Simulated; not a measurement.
# ClFH2OSi2: a short trajectory

Aim: follow ClFH2OSi2 for 30 steps at constant energy (700 K) and see how far bonds stretch and how energy moves between motion and potential.

The runs use an electronic-structure code, Gaussian basis; revPBE/6-31G*.

## (1) Structure used throughout

The structure was relaxed beforehand with PBE0-D4 in a triple-zeta def2 set.

7 atoms, charge 0, spin multiplicity 1.

Atoms are counted from 1 here; the program's logs count them from 0.

Bond lengths: F1–Si2 1.613 Å, Si2–O3 1.639 Å, O3–Si4 1.641 Å, Si4–Cl5 2.045 Å, Si4–H6 1.477 Å, Si4–H7 1.476 Å. Angles: F1–Si2–O3 101.6°, Si2–O3–Si4 146.8°, O3–Si4–Cl5 109.7°, O3–Si4–H6 110.3°, O3–Si4–H7 108.1°, Cl5–Si4–H6 108.1°, Cl5–Si4–H7 108.1°, H6–Si4–H7 112.4°.

## (2) Dynamics

Contents of in.yaml:

```yaml
crystal:
  periodic: [false, false, false]
  atoms:
    - {symbol: F, position_ang: [-1.752582, -1.312808, 1.224982]}
    - {symbol: Si, position_ang: [-0.301856, -1.180007, 1.918460]}
    - {symbol: O, position_ang: [0.482753, -0.207097, 0.857975]}
    - {symbol: Si, position_ang: [0.425455, 0.588335, -0.575811]}
    - {symbol: Cl, position_ang: [0.270689, -0.758669, -2.107177]}
    - {symbol: H, position_ang: [-0.755052, 1.474967, -0.622329]}
    - {symbol: H, position_ang: [1.691791, 1.327380, -0.741801]}
basis:
  gaussian: {orbitals: "6-31G*"}
hamiltonian: {xc: {name: revPBE}}
md: {timestep: 2 fs, n_steps: 30, ensemble: nve, temperature: 700, initial_velocities: maxwell_boltzmann, seed: 885}
```

The run is started by

```
$ dft run in.yaml --threads 2 --pin off --events-out ev --progress --plain --max-ram 4352MiB
```

Standard output:

```text
Functional definition: revPBE
  name "revPBE"
  cite "Zhang & Yang, Phys. Rev. Lett. 80, 890 (1998) doi:10.1103/PhysRevLett.80.890"
  cite "Perdew, Burke & Ernzerhof, Phys. Rev. Lett. 77, 3865 (1996) doi:10.1103/PhysRevLett.77.3865"
  parameter kappa = 1.245
  parameter beta = 0.06672455060314922
  exchange = pbe_x(kappa = kappa, mu = beta*pi^2/3)
  correlation = pbe_c(beta = beta)
982 factors; their error is unknown
mean field evaluation 1: about -33062.9634 eV, gradient 6.3e1 eV
mean field evaluation 2: about -33018.4260 eV, gradient 1.5e2 eV
mean field evaluation 4: about -33069.2577 eV, gradient 1.6e1 eV
mean field evaluation 8: about -33069.6883 eV, gradient 2.3e-1 eV
mean field evaluation 16: about -33069.6079 eV, gradient 8.3e-5 eV
mean field -33069.60788711 eV, -1215.2856744661 hartree, gradient 1.5e-5 eV, S^2 0.000000; 0 other end points of the search recorded, 0 dependent functions left out
the calculation of the forces begins
reference -33069.60793330 eV, -1215.2856761633 hartree; 32, 32 occupied and 59, 59 virtual orbitals, 982 factors
md step     0: t =     0.00 fs  T =   700.0 K  F+E_penalty+E_count = -33069.60788711 eV  E_kin = 0.452410 eV  conserved = -33069.15547712 eV  (27 SCF iters)
these checks for a lower state are left out or cut short: starts, cluster_reference, orbital_swaps, neighbouring_geometries, increment
982 factors; their error is unknown
mean field -33069.57121187 eV, -1215.2843266756 hartree, gradient 1.4e-5 eV, S^2 0.000000; 0 other end points of the search recorded, 0 dependent functions left out
the calculation of the forces begins
reference -33069.57125820 eV, -1215.2843283783 hartree; 32, 32 occupied and 59, 59 virtual orbitals, 982 factors
md step     1: t =     2.00 fs  T =   669.8 K  F+E_penalty+E_count = -33069.57121187 eV  E_kin = 0.432914 eV  conserved = -33069.13829771 eV  (29 SCF iters)
these checks for a lower state are left out or cut short: starts, cluster_reference, orbital_swaps, neighbouring_geometries, increment
982 factors; their error is unknown
mean field evaluation 32: about -33069.4763 eV, gradient 1.3e-5 eV
mean field -33069.47630644 eV, -1215.2808389656 hartree, gradient 1.3e-5 eV, S^2 0.000000; 0 other end points of the search recorded, 0 dependent functions left out
the calculation of the forces begins
reference -33069.47635293 eV, -1215.2808406741 hartree; 32, 32 occupied and 59, 59 virtual orbitals, 982 factors
md step     2: t =     4.00 fs  T =   543.1 K  F+E_penalty+E_count = -33069.47630644 eV  E_kin = 0.350978 eV  conserved = -33069.12532846 eV  (29 SCF iters)
[... from here on, the SCF cycles and remarks between the steps are left out ...]
md step     3: t =     6.00 fs  T =   606.2 K  F+E_penalty+E_count = -33069.52184119 eV  E_kin = 0.391813 eV  conserved = -33069.13002856 eV  (30 SCF iters)
md step     4: t =     8.00 fs  T =   746.9 K  F+E_penalty+E_count = -33069.63238455 eV  E_kin = 0.482725 eV  conserved = -33069.14965951 eV  (28 SCF iters)
md step     5: t =    10.00 fs  T =   604.1 K  F+E_penalty+E_count = -33069.53815898 eV  E_kin = 0.390442 eV  conserved = -33069.14771687 eV  (28 SCF iters)
md step     6: t =    12.00 fs  T =   367.3 K  F+E_penalty+E_count = -33069.34942352 eV  E_kin = 0.237404 eV  conserved = -33069.11201973 eV  (29 SCF iters)
md step     7: t =    14.00 fs  T =   472.9 K  F+E_penalty+E_count = -33069.45625754 eV  E_kin = 0.305607 eV  conserved = -33069.15065036 eV  (29 SCF iters)
md step     8: t =    16.00 fs  T =   434.2 K  F+E_penalty+E_count = -33069.42537647 eV  E_kin = 0.280632 eV  conserved = -33069.14474433 eV  (29 SCF iters)
md step     9: t =    18.00 fs  T =   195.6 K  F+E_penalty+E_count = -33069.25243848 eV  E_kin = 0.126443 eV  conserved = -33069.12599516 eV  (30 SCF iters)
md step    10: t =    20.00 fs  T =   126.2 K  F+E_penalty+E_count = -33069.20516885 eV  E_kin = 0.081547 eV  conserved = -33069.12362157 eV  (29 SCF iters)
md step    11: t =    22.00 fs  T =   283.9 K  F+E_penalty+E_count = -33069.32210401 eV  E_kin = 0.183498 eV  conserved = -33069.13860616 eV  (29 SCF iters)
md step    12: t =    24.00 fs  T =   346.4 K  F+E_penalty+E_count = -33069.37760168 eV  E_kin = 0.223868 eV  conserved = -33069.15373414 eV  (30 SCF iters)
md step    13: t =    26.00 fs  T =   173.6 K  F+E_penalty+E_count = -33069.23074925 eV  E_kin = 0.112188 eV  conserved = -33069.11856161 eV  (30 SCF iters)
md step    14: t =    28.00 fs  T =   290.4 K  F+E_penalty+E_count = -33069.32275617 eV  E_kin = 0.187705 eV  conserved = -33069.13505149 eV  (30 SCF iters)
md step    15: t =    30.00 fs  T =   507.3 K  F+E_penalty+E_count = -33069.48078480 eV  E_kin = 0.327850 eV  conserved = -33069.15293468 eV  (30 SCF iters)
md step    16: t =    32.00 fs  T =   432.1 K  F+E_penalty+E_count = -33069.41249750 eV  E_kin = 0.279290 eV  conserved = -33069.13320745 eV  (30 SCF iters)
md step    17: t =    34.00 fs  T =   366.7 K  F+E_penalty+E_count = -33069.36118688 eV  E_kin = 0.236999 eV  conserved = -33069.12418756 eV  (31 SCF iters)
md step    18: t =    36.00 fs  T =   519.8 K  F+E_penalty+E_count = -33069.46899038 eV  E_kin = 0.335969 eV  conserved = -33069.13302150 eV  (28 SCF iters)
md step    19: t =    38.00 fs  T =   684.4 K  F+E_penalty+E_count = -33069.59620653 eV  E_kin = 0.442312 eV  conserved = -33069.15389467 eV  (28 SCF iters)
md step    20: t =    40.00 fs  T =   526.9 K  F+E_penalty+E_count = -33069.47936554 eV  E_kin = 0.340504 eV  conserved = -33069.13886116 eV  (28 SCF iters)
md step    21: t =    42.00 fs  T =   407.5 K  F+E_penalty+E_count = -33069.38201319 eV  E_kin = 0.263343 eV  conserved = -33069.11866986 eV  (28 SCF iters)
md step    22: t =    44.00 fs  T =   557.4 K  F+E_penalty+E_count = -33069.51562851 eV  E_kin = 0.360243 eV  conserved = -33069.15538523 eV  (30 SCF iters)
md step    23: t =    46.00 fs  T =   448.7 K  F+E_penalty+E_count = -33069.42985038 eV  E_kin = 0.290000 eV  conserved = -33069.13985070 eV  (29 SCF iters)
md step    24: t =    48.00 fs  T =   223.4 K  F+E_penalty+E_count = -33069.26779151 eV  E_kin = 0.144366 eV  conserved = -33069.12342545 eV  (30 SCF iters)
md step    25: t =    50.00 fs  T =   232.3 K  F+E_penalty+E_count = -33069.27576192 eV  E_kin = 0.150166 eV  conserved = -33069.12559637 eV  (31 SCF iters)
md step    26: t =    52.00 fs  T =   423.3 K  F+E_penalty+E_count = -33069.41865926 eV  E_kin = 0.273592 eV  conserved = -33069.14506744 eV  (30 SCF iters)
md step    27: t =    54.00 fs  T =   419.9 K  F+E_penalty+E_count = -33069.42099076 eV  E_kin = 0.271374 eV  conserved = -33069.14961700 eV  (28 SCF iters)
md step    28: t =    56.00 fs  T =   299.0 K  F+E_penalty+E_count = -33069.30491897 eV  E_kin = 0.193237 eV  conserved = -33069.11168212 eV  (30 SCF iters)
md step    29: t =    58.00 fs  T =   527.3 K  F+E_penalty+E_count = -33069.48957851 eV  E_kin = 0.340765 eV  conserved = -33069.14881319 eV  (30 SCF iters)
these checks for a lower state are left out or cut short: starts, cluster_reference, orbital_swaps, neighbouring_geometries, increment
982 factors; their error is unknown
mean field -33069.56616932 eV, -1215.2841413655 hartree, gradient 2.2e-5 eV, S^2 0.000000; 0 other end points of the search recorded, 0 dependent functions left out
the calculation of the forces begins
reference -33069.56621546 eV, -1215.2841430611 hartree; 32, 32 occupied and 59, 59 virtual orbitals, 982 factors
982 factors; their error is unknown
mean field evaluation 256: about -33069.6471 eV, gradient 2.6e-1 eV
mean field -33069.56616932 eV, -1215.2841413655 hartree, gradient 2.1e-5 eV, S^2 0.000000; 1 other end points of the search recorded, 0 dependent functions left out
the calculation of the forces begins
reference -33069.56621546 eV, -1215.2841430612 hartree; 32, 32 occupied and 59, 59 virtual orbitals, 982 factors
md step    30: t =    60.00 fs  T =   646.8 K  F+E_penalty+E_count = -33069.56616932 eV  E_kin = 0.418025 eV  conserved = -33069.14814429 eV  (29 SCF iters)
Total energy: -33069.56621546 eV, -1215.2841430612 hartree
Atom 0 at    -1.762178    -1.391951     1.199126 Å, force     0.632255     0.217888     0.244020 eV/Å
Atom 1 at    -0.335539    -1.066513     2.015064 Å, force    -0.817653    -0.542025     0.271832 eV/Å
Atom 2 at     0.589095    -0.281452     0.875210 Å, force     0.133063    -0.426314     0.370274 eV/Å
Atom 3 at     0.403074     0.494753    -0.571596 Å, force     0.724829     2.090441     0.259781 eV/Å
Atom 4 at     0.273622    -0.695236    -2.185368 Å, force    -0.198267    -0.881876    -0.964253 eV/Å
Atom 5 at    -0.810772     1.386844    -0.479936 Å, force     0.156106    -0.190205    -0.160089 eV/Å
Atom 6 at     1.699438     1.301646    -0.729587 Å, force    -0.630334    -0.267908    -0.021566 eV/Å
Dipole moment:     0.061922     0.175038     0.143015 e Å
```

It took 42 s on 2 threads of Arm Neoverse V2, shared host.

## (3) The trajectory

Every 2 steps, with energies from the start:

| time (fs) | T (K) | potential (meV) | conserved (meV) | Si4–H7 (Å) |
| --- | --- | --- | --- | --- |
| 0.0 | 700 | 0.0 | 0.00 | 1.476 |
| 4.0 | 543 | 131.6 | 30.15 | 1.637 |
| 8.0 | 747 | -24.5 | 5.82 | 1.532 |
| 12.0 | 367 | 258.5 | 43.46 | 1.369 |
| 16.0 | 434 | 182.5 | 10.73 | 1.547 |
| 20.0 | 126 | 402.7 | 31.86 | 1.637 |
| 24.0 | 346 | 230.3 | 1.74 | 1.464 |
| 28.0 | 290 | 285.1 | 20.43 | 1.398 |
| 32.0 | 432 | 195.4 | 22.27 | 1.601 |
| 36.0 | 520 | 138.9 | 22.46 | 1.603 |
| 40.0 | 527 | 128.5 | 16.62 | 1.398 |
| 44.0 | 557 | 92.3 | 0.09 | 1.457 |
| 48.0 | 223 | 340.1 | 32.05 | 1.631 |
| 52.0 | 423 | 189.2 | 10.41 | 1.540 |
| 56.0 | 299 | 303.0 | 43.79 | 1.367 |
| 60.0 | 647 | 41.7 | 7.33 | 1.535 |

Positions (Å) and forces (eV/Å) at 60.0 fs:

```xyz
7

F    -1.762   -1.392    1.199    0.632    0.218    0.244
Si   -0.336   -1.067    2.015   -0.818   -0.542    0.272
O     0.589   -0.281    0.875    0.133   -0.426    0.370
Si    0.403    0.495   -0.572    0.725    2.090    0.260
Cl    0.274   -0.695   -2.185   -0.198   -0.882   -0.964
H    -0.811    1.387   -0.480    0.156   -0.190   -0.160
H     1.699    1.302   -0.730   -0.630   -0.268   -0.022
```

## (4) Outcome

| quantity | value |
| --- | --- |
| length | 30 steps of 2.0 fs |
| temperature, first and last frame | 700, 647 K |
| temperature, second half | mean 451 K, from 223 to 684 K |
| swing of the potential | 427 meV |
| largest change of the conserved energy | 43.79 meV |
| range of Si4–H7 | 1.367 to 1.640 Å |

From 700 K at the start the temperature swings between 126 and 747 K: with 7 atoms it has no steady value yet; starting near a minimum, about half of the kinetic energy flows into the potential. The conserved energy moves by 43.79 meV, 10.3 % of the potential's swing: the step is long for the fastest motion. Si4–H7 swings most, by 0.27 Å; no bond breaks. A run of 60 fs gives no averages.
